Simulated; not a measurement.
**HfPt: stress in a strained cell**

HfPt is deformed so: zz strain of -2 %. What stress and forces result, by LAPW, PAW and all-electron datasets made for the crystal?

Program: an electronic-structure code. Level of theory: DFT PBEsol, scalar-relativistic. These are calculated values, not measurements.

2 further runs of the same task are left out: 2 set aside as unsound or not needed.

### Step 1. Starting point

Symmetry: Pm-3m, No. 221, cubic system. The conventional cell has a = 3.230 Å, b = 3.230 Å, c = 3.230 Å, α = 90.00°, β = 90.00°, γ = 90.00°. Hf (site symmetry m-3m) is surrounded by 8 Pt at 2.80 Å. Around Pt (site symmetry m-3m) lie 8 Hf at 2.80 Å.

Coordinates:

```cif
data_structure
_symmetry_space_group_name_H-M 'P 1'
_symmetry_Int_Tables_number 1
_cell_length_a 3.2300
_cell_length_b 3.2300
_cell_length_c 3.2300
_cell_angle_alpha 90.000
_cell_angle_beta 90.000
_cell_angle_gamma 90.000
_cell_volume 33.70
loop_
_atom_site_label
_atom_site_type_symbol
_atom_site_fract_x
_atom_site_fract_y
_atom_site_fract_z
_atom_site_occupancy
Hf1 Hf 0.00000 0.00000 0.00000 1
Pt1 Pt 0.50000 0.50000 0.50000 1
```

Atoms are numbered in the order of the input: Hf1, Pt2.

### Step 2. After the deformation

Space group Pm-3m before, P4/mmm after.

### Step 3. LAPW, all electrons

input.yaml

```yaml
crystal:
  lattice:
    - [3.23, 0.0, 0.0]
    - [0.0, 3.23, 0.0]
    - [0.0, 0.0, 3.1654]
  atoms:
    - { symbol: Hf, position: [0.0, 0.0, 0.0] }
    - { symbol: Pt, position: [0.5, 0.5, 0.5] }
kpoints:
  mp_grid: { grid: [11, 11, 11] }
  band_path:
    path:
      - [0.0, 0.0, 0.0]
      - [0.0, 0.5, 0.0]
      - [0.5, 0.5, 0.0]
      - [0.0, 0.0, 0.0]
      - [0.0, 0.0, 0.5]
      - [0.0, 0.5, 0.5]
      - [0.5, 0.5, 0.5]
      - [0.0, 0.0, 0.5]
      - [0.0, 0.5, 0.0]
    npoints: 5
scf:
  occupations: { method: fermi_dirac, width: 0.03 }
hamiltonian:
  xc: pbesol
  pseudopotentials: { kind: all_electron, lapw: { basis_error: 0.001 } }
output:
  forces: true
  stress: true
  eigenvalues: true
```

Started as:

```sh
dft run input.yaml --threads 1 --pin off --max-ram 3072MiB --backend cpu --events-out ev --progress --plain --runs-dir out
```

Standard output (excerpt; [...] marks lines left out):

```text
LAPW: plane waves up to 8.559 Å⁻¹, error target 1.0e-3 eV per atom; small_component_spin mean_spin; Hf in spheres of 1.411 Å, 42 of its electrons in bands, Dirac shells []; Pt in spheres of 1.368 Å, 42 of its electrons in bands, Dirac shells []
[...]
Pseudopotentials: kind: all_electron
Pseudopotential: Hf, LAPW, valence charge 42, Koelling and Harmon's equation, gaussian nucleus
Pseudopotential: Pt, LAPW, valence charge 42, Koelling and Harmon's equation, gaussian nucleus
Functional definition: PBEsol
[...]
Crystal: 2 atoms, lattice volume = 33.024 Å³
Basis set: ecut = 279.1357597876872 eV, 349 PW (Γ), exchange–correlation at level 2
Bands: 51, of which v1, the nominal top of the filled ones, is band 42 counted from 1 (41 counted from 0)
Symmetry: 16 space group operations
Space group: P4/mmm (ITA 123), of the structure as read, at distance tolerance 3.2e-5 Å
k-points: 126 of 1331
[...]
SCF iter   1: F=—  HF=-910947.643120 eV  |F-HF|=—  |Δ(HF+E_count)|=         —  Δρ=4.27e-2  dr2=5.94e-1  ethr=7.07e-4  ⟨swp⟩=2.6  Hψ=38878  notcnv=0
[...]
the basis was enlarged: its passes take 131.2 KiB over the memory plan, 1 of 1 planned eigensolver slots
[...]
SCF iter  12: F=-910946.821107 eV  HF=-910946.821107 eV  |F-HF|=2.68e-8  |Δ(HF+E_count)|=   9.20e-9  Δρ=4.84e-6  dr2=9.19e-9  ethr=1.50e-10  ⟨swp⟩=2.0  Hψ=18916  notcnv=0
[...]
NSCF: frozen V_eff on 41 k-points
SCF converged after 12 iterations
Free energy (F): -910946.821107 eV
[...]
E sigma→0 (E₀):  -910946.818587 eV
Entropy (-TS):   -0.005040 eV (-2.520 meV/atom)
Fermi energy:    27.592022 eV
[...]
--- Forces (eV/Å), atoms counted from 1 ---
  atom   1  Hf    -0.00000000     0.00000000     0.00000000
  atom   2  Pt    -0.00000000     0.00000000     0.00000000
[...]
--- Stress (GPa, compression-positive) ---
       18.323482       0.000000       0.000000
        0.000000      18.323482       0.000000
        0.000000       0.000000      18.014575
  P = ⅓ Tr σ = 18.2205 GPa (182.205 kbar)
--- Band table (eV; the first three rows and the last of 126) ---
[...]
```

Run time: 42 s. Hardware: 1 thread of Intel Xeon 6975P-C (Granite Rapids), shared host; peak memory 0.72 GiB.

This run gives: pressure 18.22 GPa; no gap.

### Step 4. PAW with frozen cores

input.yaml

```yaml
crystal:
  lattice:
    - [3.23, 0.0, 0.0]
    - [0.0, 3.23, 0.0]
    - [0.0, 0.0, 3.1654]
  atoms:
    - { symbol: Hf, position: [0.0, 0.0, 0.0] }
    - { symbol: Pt, position: [0.5, 0.5, 0.5] }
kpoints:
  mp_grid: { grid: [11, 11, 11] }
scf:
  occupations: { method: fermi_dirac, width: 0.03 }
hamiltonian:
  xc: pbesol
  pseudopotentials: { kind: paw }
output:
  forces: true
  stress: true
  eigenvalues: true
  efg: { contact_densities: true }
  write_density: true
  write_potential: true
  elf: true
  volumetric_format: npy
```

Started as:

```sh
dft run input.yaml --threads 1 --pin off --max-ram 3072MiB --backend cpu --events-out ev --progress --plain --runs-dir out
```

Standard output (excerpt; [...] marks lines left out):

```text
Hf, Pt: output.efg is read without spin–orbit coupling, which moves field gradients at and beside such atoms by some per cent and up to a factor of two; PAW files take it under magnetization.noncollinear and magnetization.spin_orbit
[...]
Pseudopotentials: kind: paw
Pseudopotential: Hf, paw, valence charge 26, recommended cutoff 420 eV (normal)
Pseudopotential: Pt, paw, valence charge 18, recommended cutoff 420 eV (normal)
[... 1 set-up line as earlier in the session ...]
[...]
Crystal: 2 atoms, lattice volume = 33.024 Å³
Basis set: ecut = 420 eV, 627 PW (Γ), exchange–correlation on 48×48×48 points (8 copies of the dense FFT grid, shifted against one another)
Bands: 27, of which v1, the nominal top of the filled ones, is band 22 counted from 1 (21 counted from 0)
[... 2 set-up lines as earlier in the session ...]
k-points: 126 of 1331
[...]
Free energy (F): -27983.586653 eV
[...]
E sigma→0 (E₀):  -27983.584133 eV
Entropy (-TS):   -0.005040 eV (-2.520 meV/atom)
Fermi energy:    24.862643 eV
[...]
--- Forces (eV/Å), atoms counted from 1 ---
  atom   1  Hf     0.00000000     0.00000000     0.00000000
  atom   2  Pt     0.00000000    -0.00000000     0.00000000
[...]
--- Stress (GPa, compression-positive) ---
       18.301282       0.000000       0.000000
        0.000000      18.301282       0.000000
        0.000000       0.000000      17.997073
  P = ⅓ Tr σ = 18.1999 GPa (181.999 kbar)
--- PAW observables at the nuclei: V_zz in 10²¹ V/m², potentials from the cell's mean, atoms counted from 1 ---
  atom   1  Hf V_zz =    +0.118872   η = 0.0000   by run symmetry: allowed
            electrostatic potential = -14190.734001 V   contact ρ = 7519124.794041 e/Å³
  atom   2  Pt V_zz =    +1.119732   η = 0.0000   by run symmetry: allowed
            electrostatic potential = -16127.514601 V   contact ρ = 12069644.395136 e/Å³
--- Band table (eV; the first three rows and the last of 126) ---
[... band rows left out ...]
[...]
```

It took 6.1 s on 1 thread of Intel Xeon 6975P-C (Granite Rapids), shared host; peak memory 0.52 GiB.

Read from it: pressure 18.20 GPa; no gap; Vzz Hf1 0.12 (η = 0.00), Pt2 1.12 (η = 0.00) (10²¹ V/m²).

Density in a lattice plane of the grid's cell (edges 3.23 and 3.17 Å, at 0.000 of the third edge), which holds Hf.

Ten even steps from ' ' (0.17 e/Å³) to '@' (35.56 e/Å³):
```
%%##**==::..                          ..::==**##
**++==--..                              ..--==++
----::....                              ....::--
......                                      ....
                                                
                                                
                                                
                                                
                                                
                                                
                                                
                                                
                                                
                                                
                                                
......                                      ....
----::....                              ....::--
**++==--..                              ..--==++
%%##**==::..                          ..::==**##
@@%%##==::..                          ..::==##%%
```
Columns run along the first of these edges and rows up along the second, over one cell in 24 and 20 even steps from the bottom left corner. Atoms in the plane (fractional): Hf at (0.00, 0.00).

ELF in the same plane.

Values, 12 rows by 12 columns:
```
0.82 0.84 0.78 0.46 0.15 0.14 0.21 0.14 0.15 0.46 0.78 0.84
0.81 0.78 0.62 0.29 0.14 0.21 0.28 0.21 0.14 0.29 0.62 0.78
0.57 0.49 0.29 0.15 0.18 0.28 0.33 0.28 0.18 0.15 0.29 0.49
0.19 0.17 0.14 0.18 0.26 0.31 0.32 0.31 0.26 0.18 0.14 0.17
0.13 0.15 0.21 0.28 0.31 0.29 0.29 0.29 0.31 0.28 0.21 0.15
0.19 0.23 0.30 0.34 0.32 0.28 0.27 0.28 0.32 0.34 0.30 0.23
0.13 0.15 0.21 0.28 0.31 0.29 0.29 0.29 0.31 0.28 0.21 0.15
0.19 0.17 0.14 0.18 0.26 0.31 0.32 0.31 0.26 0.18 0.14 0.17
0.57 0.49 0.29 0.15 0.18 0.28 0.33 0.28 0.18 0.15 0.29 0.49
0.81 0.78 0.62 0.29 0.14 0.21 0.28 0.21 0.14 0.29 0.62 0.78
0.82 0.84 0.78 0.46 0.15 0.14 0.21 0.14 0.15 0.46 0.78 0.84
0.76 0.82 0.82 0.54 0.17 0.12 0.18 0.12 0.17 0.54 0.82 0.82
```
Columns run along the first of these edges and rows up along the second, over one cell in 12 and 12 even steps from the bottom left corner. Atoms in the plane (fractional): Hf at (0.00, 0.00).

Both are smooth fields of the valence electrons: close to the nuclei they are not physical.

### Step 5. All-electron PAW on datasets made for the crystal

Changes to input.yaml since step 4:

```diff
@@ -14,3 +14,3 @@
   xc: pbesol
-  pseudopotentials: { kind: paw }
+  pseudopotentials: { kind: all_electron, datasets: crystal }
 output:
@@ -20,5 +20 @@
   efg: { contact_densities: true }
-  write_density: true
-  write_potential: true
-  elf: true
-  volumetric_format: npy
```

Started as:

```sh
dft run input.yaml --threads 1 --pin off --max-ram 3072MiB --backend cpu --events-out ev --progress --plain --runs-dir out
```

Standard output (excerpt; [...] marks lines left out):

```text
[...]
band count auto-derived: 24 (N_el = 36.0; filled up to band 18; 22 by the electrons, moments and atoms)
Hf, Pt: output.efg is read without spin–orbit coupling, which moves field gradients at and beside such atoms by some per cent and up to a factor of two; PAW files take it under magnetization.noncollinear and magnetization.spin_orbit
[...]
[... 1 set-up line as earlier in the session ...]
Pseudopotential: Hf, paw, valence charge 26, recommended cutoff 400 eV (normal), Koelling and Harmon's equation, gaussian nucleus
Pseudopotential: Pt, paw, valence charge 18, recommended cutoff 400 eV (normal), Koelling and Harmon's equation, gaussian nucleus
[... 1 set-up line as earlier in the session ...]
[...]
Crystal: 2 atoms, lattice volume = 33.024 Å³
Basis set: ecut = 400 eV, 611 PW (Γ), exchange–correlation on 48×48×48 points (8 copies of the dense FFT grid, shifted against one another)
[...]
--- Forces (eV/Å), atoms counted from 1 ---
  atom   1  Hf    -0.00000000     0.00000000     0.00000000
  atom   2  Pt     0.00000000    -0.00000000     0.00000000
[...]
--- Stress (GPa, compression-positive) ---
       18.327580       0.000000       0.000000
        0.000000      18.327580       0.000000
        0.000000       0.000000      18.017960
  P = ⅓ Tr σ = 18.2244 GPa (182.244 kbar)
  It holds what live shells' own plane waves past their cutoff add
--- PAW observables at the nuclei: V_zz in 10²¹ V/m², potentials from the cell's mean, atoms counted from 1 ---
  atom   1  Hf V_zz =    +0.064394   η = 0.0000   by run symmetry: allowed
            electrostatic potential = -14188.029230 V   contact ρ = 7515611.793648 e/Å³
  atom   2  Pt V_zz =    +1.196234   η = 0.0000   by run symmetry: allowed
            electrostatic potential = -16124.596660 V   contact ρ = 12062509.756087 e/Å³
--- Band table (eV; the first three rows and the last of 126) ---
[... band rows left out ...]
[...]
```

Wall time 27 s (1 thread of Intel Xeon 6975P-C (Granite Rapids), shared host); peak memory 1.2 GiB.

Read from it: pressure 18.22 GPa; no gap; Vzz Hf1 0.06 (η = 0.00), Pt2 1.20 (η = 0.00) (10²¹ V/m²).

### Step 6. Side by side

Stress (GPa, compression positive):

| method | xx | yy | zz | yz | xz | xy |
| --- | --- | --- | --- | --- | --- | --- |
| LAPW, undeformed (earlier run) | 13.09 | 13.09 | 13.09 | 0.00 | 0.00 | 0.00 |
| LAPW | 18.32 | 18.32 | 18.01 | 0.00 | 0.00 | 0.00 |
| PAW | 18.30 | 18.30 | 18.00 | 0.00 | 0.00 | 0.00 |
| crystal datasets | 18.33 | 18.33 | 18.02 | 0.00 | 0.00 | 0.00 |

| method | pressure (GPa) | Vzz Hf1 (10²¹ V/m²) | Vzz Pt2 (10²¹ V/m²) | SCF cycles, all passes |
| --- | --- | --- | --- | --- |
| LAPW | 18.22 | – | – | 12 |
| PAW | 18.20 | 0.12 | 1.12 | 7 |
| crystal datasets | 18.22 | 0.06 | 1.20 | 10 |

### Step 7. Results

| quantity | value |
| --- | --- |
| pressure | LAPW 18.22, PAW 18.20, crystal datasets 18.22 GPa |
| largest shear or deviatoric stress (LAPW) | 0.21 GPa |

Against the undeformed cell the largest change of stress is +5.23 GPa, in the yy component (others tie with it), with the atoms carried along and not relaxed. PAW: stress within 0.02 GPa of LAPW. Crystal datasets: stress within 0.01 GPa of LAPW. Spin-orbit coupling is left out, though the cell holds Pt; in elements this heavy it can shift bands and gaps by tenths of an eV.
